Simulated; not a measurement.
# C with one C vacancy: a line through a two-coordinate scan

How does the energy of C with one C vacancy (15 atoms in the cell) vary with shift of C12 across the path, along a normal, at path of C12 from its site (0) to the vacancy (1), 1.534 Å = 0.250?

A COD entry behind a cell of this session may itself be a prediction, so a difference from it is no test against experiment.

Method: DFT PBEsol, scalar-relativistic, plane waves, PAW.

11 further runs of the same task are left out: 11 set aside as unsound or not needed.

### 1 The starting structure

The structure is hexagonal, space group P6_3/mmc (No. 194). Conventional cell: a = 2.499 Å, b = 2.499 Å, c = 4.161 Å, α = 90.00°, β = 90.00°, γ = 120.00°. Around C (site symmetry 3m) lie 4 C at 1.53 to 1.56 Å.

Structure file:

```xyz
4
Lattice="2.4987 0.0000 0.0000 -1.2494 2.1639 0.0000 0.0000 0.0000 4.1606" Properties=species:S:1:pos:R:3 pbc="T T T"
C     0.0000    1.4426    0.2613
C     1.2494    0.7213    2.3416
C     0.0000    1.4426    1.8190
C     1.2494    0.7213    3.8993
```

This cell was relaxed beforehand with the same method: volume 5.62 Å³/atom, gap on the mesh 3.06 eV.

### 2 The scan

Atoms count from 1 in the order of the input.

An atom moved over a plane that holds its own site and a neighbouring vacancy.

- path of C12 from its site (0) to the vacancy (1), 1.534 Å: 11 values from −0.125 to 1.125
- shift of C12 across the path, along a normal: 9 values from −0.500 to 0.500 Å

Nothing else is relaxed (all other atoms held at the sites of the perfect crystal). Points are written as (first, second).

### 3 Point (0.250, −0.500 Å)

input.yaml

```yaml
crystal:
  lattice:
    - [2.4987060507, 0.0, -4.1605867522]
    - [2.4987060507, 0.0, 4.1605867522]
    - [-2.4987060508, -4.327885833, 0.0]
  atoms:
    - { symbol: C, position: [0.3019331363, 0.3647335303, 0.1666666667] }
    - { symbol: C, position: [0.8019331363, 0.8647335303, 0.6666666667] }
    - { symbol: C, position: [0.3019331363, 0.3647335303, 0.6666666667] }
    - { symbol: C, position: [0.8852664697, 0.4480668637, 0.3333333333] }
    - { symbol: C, position: [0.3852664697, 0.9480668637, 0.3333333333] }
    - { symbol: C, position: [0.8852664697, 0.4480668637, 0.8333333333] }
    - { symbol: C, position: [0.3852664697, 0.9480668637, 0.8333333333] }
    - { symbol: C, position: [0.6147335303, 0.0519331363, 0.1666666667] }
    - { symbol: C, position: [0.1147335303, 0.5519331363, 0.1666666667] }
    - { symbol: C, position: [0.6147335303, 0.0519331363, 0.6666666667] }
    - { symbol: C, position: [0.1147335303, 0.5519331363, 0.6666666667] }
    - { symbol: C, position: [0.5991577986, 0.6251666814, 0.2154873677] }
    - { symbol: C, position: [0.1980668637, 0.1352664697, 0.3333333333] }
    - { symbol: C, position: [0.6980668637, 0.6352664697, 0.8333333333] }
    - { symbol: C, position: [0.1980668637, 0.1352664697, 0.8333333333] }
basis:
  ecutwfc: 420
kpoints:
  mp_grid: { grid: [6, 6, 6] }
hamiltonian:
  xc: pbesol
  pseudopotentials: { kind: paw, paw: { folder: soft_1 } }
scf:
  occupations: { method: gaussian, width: 0.05 }
output:
  forces: true
  stress: true
  eigenvalues: true
  write_density: true
  write_potential: true
  elf: true
  volumetric_format: npy
```

Launch:

```bash
dft run input.yaml --threads 4 --pin off --max-ram 8192MiB --backend cpu --events-out ev --progress --plain --runs-dir out
```

What it wrote:

```text
Warning: <dir> the record states the generating functional pbe (its physics header spells it `PBE`), which answers neither for hamiltonian.xc's functional nor for the pbesol family's — results may be inconsistent (PPs are generated against a specific XC)
Warning: RAYON_NUM_THREADS=4 ignored (pool sized by the plan → 4); use --threads N
Engine: dft, aarch64-unknown-linux-gnu
Pseudopotentials: kind: paw
Pseudopotential: C, paw, valence charge 4, recommended cutoff 420 eV (normal), <dir>
Functional definition: PBEsol
  exchange = pbesol_x
  correlation = pbesol_c
Crystal: 15 atoms, lattice volume = 89.986 Å³
Basis set: ecut = 420 eV, 1751 PW (Γ), exchange–correlation on 72×72×72 points (8 copies of the dense FFT grid, shifted against one another)
Bands: 45, of which v1, the nominal top of the filled ones, is band 30 counted from 1 (29 counted from 0)
Symmetry: 1 space group operations
Space group: P1 (ITA 1), of the structure as read, at distance tolerance 4.5e-5 Å
k-points: 112 of 216 (time reversal used)
Non-local potential: C, projectors of the file, l = 0: 2, l = 1: 2, l = 2: 1
PAW form: soft (Blöchl's): semilocal exchange-correlation on the pseudo side does not see the compensation charge
PAW frozen core: C, regenerated for the run's functional, and the local potential with it (the file was generated under x = pbe(κ = 0.804, μ = 0.2195149727645171), c = pbe(β = 0.06672455060314922))
PAW one-centre angular grid: C, 110 points (default); XC on 64 Gauss nodes
Initial density: superposition of atomic densities (chi_scale 0.1, normalization cell)
Initial wavefunctions: pseudopotential atomic-orbital guess
Functional: x = pbesol(κ = 0.804, μ = 0.12345679012345678), c = pbesol(β = 0.046)
SCF iter   1: F=—  HF=-3692.856739 eV  |F-HF|=—  |Δ(HF+E_count)|=         —  Δρ=1.29e-1  dr2=1.08e1  ethr=3.10e-3  ⟨swp⟩=5.9  Hψ=20959  notcnv=0  defer=519
preconditioner: auto → Kerker (q_TF=auto, 2.550 Å⁻¹)  [metal: Δε(μ)=0.010 eV  Ē_g=15.700 eV  σ=0.050 eV  W_gap=0.11  n_scr=18 (ndim 8)  ℏωp=30.3 eV  f_vac=0.000  D(μ)=2.31/eV (n_scr^D=16)]
SCF iter   2: F=—  HF=-3690.416186 eV  |F-HF|=—  |Δ(HF+E_count)|=    2.44e0  Δρ=7.56e-2  dr2=4.03e0  ethr=3.10e-3  ⟨swp⟩=2.7  Hψ=9689  notcnv=0  defer=1149
SCF iter   3: F=—  HF=-3688.868935 eV  |F-HF|=—  |Δ(HF+E_count)|=    1.55e0  Δρ=8.71e-3  dr2=4.27e-2  ethr=3.10e-3  ⟨swp⟩=2.4  Hψ=7857  notcnv=0  defer=1149
SCF iter   4: F=—  HF=-3688.885365 eV  |F-HF|=—  |Δ(HF+E_count)|=   1.64e-2  Δρ=1.49e-3  dr2=2.24e-3  ethr=7.12e-5  ⟨swp⟩=3.1  Hψ=9829  notcnv=0  defer=1153
SCF iter   5: F=—  HF=-3688.885849 eV  |F-HF|=—  |Δ(HF+E_count)|=   4.83e-4  Δρ=3.41e-4  dr2=1.46e-4  ethr=3.74e-6  ⟨swp⟩=2.9  Hψ=7319  notcnv=0  defer=1153
SCF iter   6: F=—  HF=-3688.885851 eV  |F-HF|=—  |Δ(HF+E_count)|=   1.94e-6  Δρ=8.39e-5  dr2=1.26e-5  ethr=2.43e-7  ⟨swp⟩=2.7  Hψ=6925  notcnv=0  defer=1153
SCF iter   7: F=—  HF=-3688.885845 eV  |F-HF|=—  |Δ(HF+E_count)|=   5.05e-6  Δρ=2.19e-5  dr2=8.08e-7  ethr=2.10e-8  ⟨swp⟩=2.6  Hψ=6924  notcnv=0  defer=1153
SCF iter   8: F=-3688.885845 eV  HF=-3688.885845 eV  |F-HF|=1.37e-8  |Δ(HF+E_count)|=   8.74e-8  Δρ=5.00e-6  dr2=3.08e-8  ethr=1.67e-10  ⟨swp⟩=17.9  Hψ=41384  notcnv=0
SCF 1 converged in 8 iterations: F = -3688.885845 eV  dr2 = 3.08e-8
SCF converged after 8 iterations
Free energy (F): -3688.885845 eV
Harris-Foulkes:  -3688.885845 eV  (|F-HF|=1.37e-8)
Internal energy: -3688.882391 eV  (E = F + TS)
E sigma→0 (E₀):  -3688.884118 eV
Entropy (-TS):   -0.003455 eV (-0.230 meV/atom)
Fermi energy:    12.704112 eV
--- Per-component energies (eV) ---
  E_band       = 215.056859
  E_kinetic    = 1322.858565
  E_local      = -935.024915  (includes V_loc(G=0)·N_el)
  E_nonlocal   = 350.666620
  E_hartree    = 231.648862
  E_xc         = -704.706210
  E_vxc        = -872.477495  (∫ρ·V_xc dr)
  E_paw        = -1438.777467  (= ΣΔE_a)
  E_vpaw       = -114.263179  (= ΣTr[D̂ρ^β])
  E_aug_tail   = 0.000278  (compensation charges beyond the density's cutoff)
  E_ewald      = -2515.864630
  E_core_change = 0.316507  (= ΣΔE_core)
  E_smearing   = -0.003455  (= −TS)
  E_closure    = 0.000000  (closes the sum)
  Σ components = -3688.885845   (vs F -3688.885845, Δ=0.00e0)
--- Forces (eV/Å), atoms counted from 1 ---
  atom   1  C     -7.48258644     3.48204905     2.81078819
  atom   2  C     -0.13461222    -0.89739504     1.67695952
  atom   3  C     -0.70860355     0.73296535     0.26443408
  atom   4  C     -0.20022355     2.18478542    -1.99076191
  atom   5  C     -0.18467370     0.25457648     0.98877536
  atom   6  C      0.04633383    -0.40382599     0.51360661
  atom   7  C     -0.06582647    -0.42292973    -1.08070306
  atom   8  C     -0.56544412    -1.20024715     2.91728018
  atom   9  C     -1.37856334     0.10192639     1.64841952
  atom  10  C     -0.03904299    -0.13519856     0.03673553
  atom  11  C      0.13215340     0.18645431     1.28151833
  atom  12  C      8.96064350    -7.67572371    -5.74979782
  atom  13  C      3.36321649    -1.54328341    -1.58430299
  atom  14  C     -0.37880777     2.94994253    -1.78078832
  atom  15  C     -1.36401512     2.38591304     0.04786839
  max |Σ_I F_I| component: 5.21e-5 eV/Å
--- Stress (GPa, compression-positive) ---
        6.981549     -14.762611     -13.634233
      -14.762611      -8.266663      -9.371854
      -13.634233      -9.371851      -0.069641
  P = ⅓ Tr σ = -0.4516 GPa (-4.516 kbar)
--- Band table (eV; the first three rows and the last of 112) ---
  k-point 0: bands = ["-8.9561", "-4.3488", "-3.6758", "-2.3856", "-2.3556", "-2.2774", "-1.2717", "-0.8365", "-0.7149", "-0.3917", "-0.2334", "0.3587", "0.7686", "3.3118", "3.7728", "5.0862", "6.2530", "6.9743", "7.4469", "7.5465", "7.6798", "7.9643", "8.1807", "9.2493", "9.5328", "10.0620", "10.7349", "11.1727", "11.3741", "13.8623", "14.9257", "15.2449", "15.4105", "16.7215", "17.6808", "18.3244", "18.4137", "18.5352", "18.6452", "18.9493", "19.2226", "19.3583", "20.2623", "20.6970", "21.3398"]
  k-point 1: bands = ["-8.7925", "-5.0975", "-3.6884", "-2.6367", "-2.5772", "-2.1722", "-1.1762", "-0.7734", "-0.3144", "0.0596", "0.1966", "0.4158", "1.3042", "3.1041", "3.6655", "5.6306", "6.2605", "6.8145", "6.8695", "7.3151", "7.4998", "7.8010", "8.1549", "9.0711", "9.4483", "9.6975", "10.5285", "10.7605", "11.1464", "13.6299", "14.4214", "15.2476", "15.6279", "17.0043", "17.8035", "18.6202", "18.7754", "18.9533", "19.2129", "19.3199", "19.6989", "19.7447", "20.6171", "20.8339", "21.5840"]
  k-point 2: bands = ["-8.3130", "-6.3295", "-3.5450", "-2.9507", "-2.9076", "-2.3414", "-1.5520", "-0.3088", "-0.1578", "0.8137", "1.2189", "1.4361", "2.4720", "2.6878", "4.2928", "5.3043", "5.4861", "5.6930", "6.3096", "7.2423", "7.3172", "7.8519", "8.0645", "8.6809", "9.0364", "9.2862", "9.9926", "10.7236", "10.9535", "12.7139", "13.5831", "15.0539", "15.8606", "17.6450", "18.0985", "19.0349", "19.3879", "19.6226", "19.7317", "19.7898", "20.6246", "21.3802", "21.6579", "21.6962", "22.1126"]
  k-point 111: bands = ["-6.5424", "-6.0805", "-5.8303", "-5.3417", "-4.1361", "-3.2673", "0.4247", "0.5039", "0.6107", "2.2274", "3.1508", "3.3263", "3.8547", "3.9431", "4.7135", "5.3107", "5.4033", "5.6459", "5.9816", "6.6437", "6.7050", "6.9150", "7.1124", "7.5401", "8.7381", "8.8430", "9.0974", "9.2456", "9.8174", "11.3267", "11.6783", "13.2768", "16.6263", "17.6735", "17.8579", "18.8008", "19.0501", "19.5667", "20.4667", "21.8308", "22.2882", "22.4939", "22.6014", "22.7417", "23.0242"]
```

Run time: 14 s. Hardware: 4 threads of Arm Neoverse V2, shared host; peak memory 0.6 GiB.

Density in a lattice plane of the grid's cell (edges 4.85 and 4.85 Å, at 0.667 of the third edge), which holds C.

Values in e/Å³, 12 rows by 12 columns:
```
0.81 0.42 0.36 0.49 0.74 0.98 1.13 1.17 1.34 1.75 1.63 1.61
0.35 0.24 0.42 0.72 0.76 0.55 0.43 0.56 1.16 1.62 1.61 0.96
0.18 0.35 0.80 0.97 0.56 0.24 0.20 0.44 1.13 1.59 0.97 0.34
0.33 0.94 1.55 1.14 0.44 0.20 0.24 0.55 0.96 0.83 0.37 0.18
0.95 1.60 1.65 1.17 0.57 0.44 0.55 0.73 0.71 0.45 0.26 0.36
1.58 1.66 1.74 1.35 1.16 1.12 0.94 0.70 0.50 0.39 0.45 0.81
1.13 1.16 1.34 1.73 1.63 1.54 0.81 0.44 0.38 0.51 0.73 0.96
0.43 0.55 1.14 1.68 1.60 0.97 0.37 0.26 0.44 0.73 0.75 0.55
0.19 0.42 1.11 1.56 0.97 0.35 0.19 0.36 0.81 0.96 0.55 0.24
0.23 0.54 0.96 0.81 0.36 0.19 0.34 0.95 1.56 1.13 0.43 0.19
0.55 0.75 0.72 0.43 0.26 0.36 0.97 1.60 1.63 1.16 0.55 0.43
0.99 0.73 0.49 0.37 0.44 0.83 1.59 1.70 1.77 1.34 1.16 1.14
```
Columns run along the first of these edges and rows up along the second, over one cell in 12 and 12 even steps from the bottom left corner. Atoms in the plane (fractional): C at (0.80, 0.86), C at (0.30, 0.36), C at (0.61, 0.05), C at (0.11, 0.55).

ELF in the same plane.

Ten even steps from '0' (0.04) to '9' (0.92):
```
975444445788755799963589
753234456787767898510378
421234556665456775101477
100256765432124554334653
002578875210013677777520
024688864100024789875200
345556653100135788752001
542013665323345666421013
630026886556665544322246
731269986678875444433578
755799963478864444445788
767898510367643334456788
456775101365321234555665
224664323543101356765432
013677765420002578875210
014788874200025788864100
135787642001245556653100
455665421013542124665323
766544322246630026886556
876444333578731279987678
```
Columns run along the first of these edges and rows up along the second, over one cell in 24 and 20 even steps from the bottom left corner. Atoms in the plane (fractional): C at (0.80, 0.86), C at (0.30, 0.36), C at (0.61, 0.05), C at (0.11, 0.55).

Both are smooth fields of the valence electrons: close to the nuclei they are not physical.

Outside the cores ELF peaks at 0.94 on the C–C line, 0.7 Å from C; 0.83 in the shell around C, 0.8 Å from C; 0.75 beside C, off the lines to its neighbours, 0.7 Å from C.

### 4 Grid point (0.250, −0.375 Å)

input.yaml, as its differences from that of step 3:

```diff
@@ -17,3 +17,3 @@
     - { symbol: C, position: [0.1147335303, 0.5519331363, 0.6666666667] }
-    - { symbol: C, position: [0.5991577986, 0.6251666814, 0.2154873677] }
+    - { symbol: C, position: [0.6303767069, 0.6420333198, 0.2345321925] }
     - { symbol: C, position: [0.1980668637, 0.1352664697, 0.3333333333] }
```

Launch:

```bash
dft run input.yaml --threads 4 --pin off --max-ram 8192MiB --backend cpu --events-out ev --progress --plain --runs-dir out
```

What it wrote:

```text
[... 31 lines left out ...]
SCF 1 converged in 9 iterations: F = -3690.226174 eV  dr2 = 9.36e-8
SCF converged after 9 iterations
Free energy (F): -3690.226174 eV
Harris-Foulkes:  -3690.226174 eV  (|F-HF|=3.98e-8)
Internal energy: -3690.223226 eV  (E = F + TS)
E sigma→0 (E₀):  -3690.224700 eV
Entropy (-TS):   -0.002948 eV (-0.197 meV/atom)
Fermi energy:    12.712921 eV
--- Per-component energies (eV) ---
  E_band       = 217.597616
  E_kinetic    = 1319.592809
  E_local      = -915.091827  (includes V_loc(G=0)·N_el)
  E_nonlocal   = 349.372580
  E_hartree    = 224.652701
  E_xc         = -704.173068
  E_vxc        = -871.811251  (∫ρ·V_xc dr)
  E_paw        = -1438.350035  (= ΣΔE_a)
  E_vpaw       = -113.768775  (= ΣTr[D̂ρ^β])
  E_aug_tail   = 0.000272  (compensation charges beyond the density's cutoff)
  E_ewald      = -2526.543165
  E_core_change = 0.316507  (= ΣΔE_core)
  E_smearing   = -0.002948  (= −TS)
  E_closure    = 0.000000  (closes the sum)
  Σ components = -3690.226174   (vs F -3690.226174, Δ=0.00e0)
--- Forces (eV/Å), atoms counted from 1 ---
  atom   1  C     -3.21854630     2.91497610     2.40620030
  atom   2  C      0.23691486    -0.49933000     1.60657556
  atom   3  C     -0.74108451     0.44224258     0.32753898
  atom   4  C      0.08154790     2.17198792    -1.49010133
  atom   5  C     -0.21585774     0.31116267     0.75802442
  atom   6  C      0.05373301    -0.36251423     0.53498829
  atom   7  C     -0.06382116    -0.35667755    -1.12063123
  atom   8  C     -0.58624710    -1.22329267     2.97746068
  atom   9  C     -1.11611271     0.07498591     0.88158944
  atom  10  C     -0.07537473    -0.19203571     0.09723809
  atom  11  C      0.13868730     0.15650840     1.19421466
  atom  12  C      3.43152685    -6.45354682    -4.81731251
  atom  13  C      3.64158978    -1.66063063    -1.63974774
  atom  14  C     -0.47575855     3.02432368    -1.90989194
  atom  15  C     -1.09113842     1.65182856     0.19395117
  max |Σ_I F_I| component: 9.68e-5 eV/Å
--- Stress (GPa, compression-positive) ---
       -3.778537     -13.321898     -12.713781
      -13.321898     -10.272922      -9.148955
      -12.713782      -9.148954      -1.865055
  P = ⅓ Tr σ = -5.3055 GPa (-53.055 kbar)
--- Band table (eV; the first three rows and the last of 112) ---
  k-point 0: bands = ["-8.8387", "-3.8658", "-3.5566", "-2.3407", "-2.2947", "-2.2570", "-1.2635", "-0.8629", "-0.5266", "-0.3657", "-0.1936", "0.3529", "0.8379", "3.1395", "3.8891", "5.0085", "6.3934", "7.0503", "7.4890", "7.5836", "7.7412", "8.0015", "8.2711", "9.2025", "9.5665", "9.8656", "10.5539", "11.1424", "11.3980", "14.1812", "15.1103", "15.4147", "15.8814", "17.0021", "17.5823", "18.3215", "18.4610", "18.5542", "18.6702", "18.9406", "19.2679", "19.3871", "20.2147", "20.7277", "21.2280"]
  k-point 1: bands = ["-8.6725", "-4.8366", "-3.4273", "-2.5754", "-2.5377", "-2.0962", "-1.1920", "-0.6943", "-0.1893", "0.1488", "0.2558", "0.4503", "1.2195", "3.0244", "3.7321", "5.5998", "6.4004", "6.8456", "6.9064", "7.3949", "7.5936", "7.8449", "8.1860", "8.9775", "9.4601", "9.5914", "10.4446", "10.6353", "11.1604", "13.9345", "14.4738", "15.2520", "16.2003", "17.3708", "17.7682", "18.6524", "18.7815", "18.9539", "19.2484", "19.3492", "19.7271", "19.7794", "20.6117", "20.8754", "21.4705"]
  k-point 2: bands = ["-8.1837", "-6.1560", "-3.1895", "-2.9046", "-2.8608", "-2.3110", "-1.5506", "-0.2409", "-0.0763", "0.9555", "1.2666", "1.4803", "2.3604", "2.7404", "4.3002", "5.3886", "5.5191", "5.8173", "6.3733", "7.2654", "7.2847", "7.8744", "8.1192", "8.6390", "9.0356", "9.2624", "9.8969", "10.6355", "10.9007", "12.7167", "13.7844", "14.9736", "16.5095", "17.8121", "18.1876", "19.1672", "19.4338", "19.6337", "19.7610", "19.8743", "20.6853", "21.3920", "21.6549", "21.7468", "22.1228"]
  k-point 111: bands = ["-6.0844", "-6.0393", "-5.7808", "-5.2862", "-4.1508", "-3.2599", "0.4997", "0.5595", "0.7897", "2.2192", "3.2003", "3.3784", "3.9292", "4.0173", "4.9442", "5.3649", "5.4182", "5.6818", "6.0844", "6.7218", "6.8163", "6.9459", "7.2016", "7.5217", "8.7696", "8.8788", "8.9867", "9.1167", "9.4530", "11.2886", "11.5498", "13.4208", "17.0020", "17.7102", "18.1066", "18.8883", "19.0957", "19.6208", "20.5548", "21.7932", "22.3282", "22.5379", "22.5507", "22.7595", "23.0354"]
```

Wall time 14 s (4 threads of Arm Neoverse V2, shared host); peak memory 0.6 GiB.

Density in a lattice plane of the grid's cell (edges 4.85 and 4.85 Å, at 0.667 of the third edge), which holds C.

Values in e/Å³, 12 rows by 12 columns:
```
0.81 0.42 0.36 0.50 0.74 0.98 1.13 1.17 1.34 1.76 1.64 1.61
0.34 0.24 0.42 0.72 0.76 0.55 0.43 0.56 1.16 1.63 1.61 0.95
0.18 0.35 0.80 0.97 0.56 0.24 0.20 0.44 1.13 1.59 0.97 0.33
0.33 0.94 1.55 1.14 0.44 0.20 0.24 0.55 0.96 0.82 0.37 0.18
0.95 1.60 1.65 1.17 0.57 0.44 0.54 0.72 0.71 0.45 0.26 0.36
1.58 1.66 1.74 1.35 1.16 1.12 0.94 0.70 0.50 0.39 0.45 0.81
1.13 1.16 1.34 1.73 1.63 1.54 0.81 0.44 0.39 0.51 0.73 0.96
0.43 0.55 1.14 1.68 1.60 0.97 0.37 0.26 0.44 0.73 0.75 0.55
0.19 0.42 1.11 1.57 0.97 0.35 0.19 0.36 0.81 0.96 0.55 0.24
0.23 0.54 0.96 0.82 0.36 0.19 0.34 0.95 1.56 1.13 0.43 0.19
0.55 0.75 0.72 0.44 0.26 0.36 0.97 1.60 1.64 1.16 0.55 0.43
0.99 0.73 0.49 0.37 0.44 0.83 1.59 1.70 1.77 1.34 1.16 1.14
```
Columns run along the first of these edges and rows up along the second, over one cell in 12 and 12 even steps from the bottom left corner. Atoms in the plane (fractional): C at (0.80, 0.86), C at (0.30, 0.36), C at (0.61, 0.05), C at (0.11, 0.55).

ELF in the same plane.

Ten even steps from ' ' (0.04) to '@' (0.92):
```
%%##++==========++##%%%%##++++##@@@@@@**--++%%@@
##++--::--====++**##%%####**##%%@@%%++..  --##%%
==::..::--==++++******++==++**####++..  ..==##**
..    ::++**##**++==--::..::==++**==----==**++--
    ::++##%%%%##++::..    ..--**########**++::  
  ::==**%%%%%%**==..      ::==##%%@@%%##++::    
--==++++++****++--..    ..--++##%%%%##++::    ..
++==::  ..--****++--::----==++******==::..  ..--
**--    ::**%%%%**++++******++++====--::::::==**
##--..::**@@@@%%****##%%%%##++========----++##%%
##++++##@@@@@@**--==##%%%%**============++##%%%%
##**##%%@@%%++..  --**##**==------====++**##%%%%
==++**####++..  ..--**++--::..::--==++++++****++
::::==****==--::--++==::..  ..--++**##**++==--::
  ..--**######**++==::      ::++##%%%%##++::..  
  ..==##%%%%%%##==::      ::++##%%%%%%**==..    
..--++##%%##**==::    ..::==++++++****++--..    
==++++****++==::..  ..--++==::..::==****++--::--
##****++====--::::::==****--    ::**%%%%**++++**
%%##**======------++##%%##--..::##@@@@%%##**##%%
```
Columns run along the first of these edges and rows up along the second, over one cell in 24 and 20 even steps from the bottom left corner. Atoms in the plane (fractional): C at (0.80, 0.86), C at (0.30, 0.36), C at (0.61, 0.05), C at (0.11, 0.55).

Both are smooth fields of the valence electrons: close to the nuclei they are not physical.

The highest ELF values outside the cores: 0.94 on the C–C line, 0.8 Å from C; 0.81 beside C, off the lines to its neighbours, 0.6 Å from C; 0.80 in the shell around C, 0.7 Å from C.

(Part 1 of 2 ends here.)
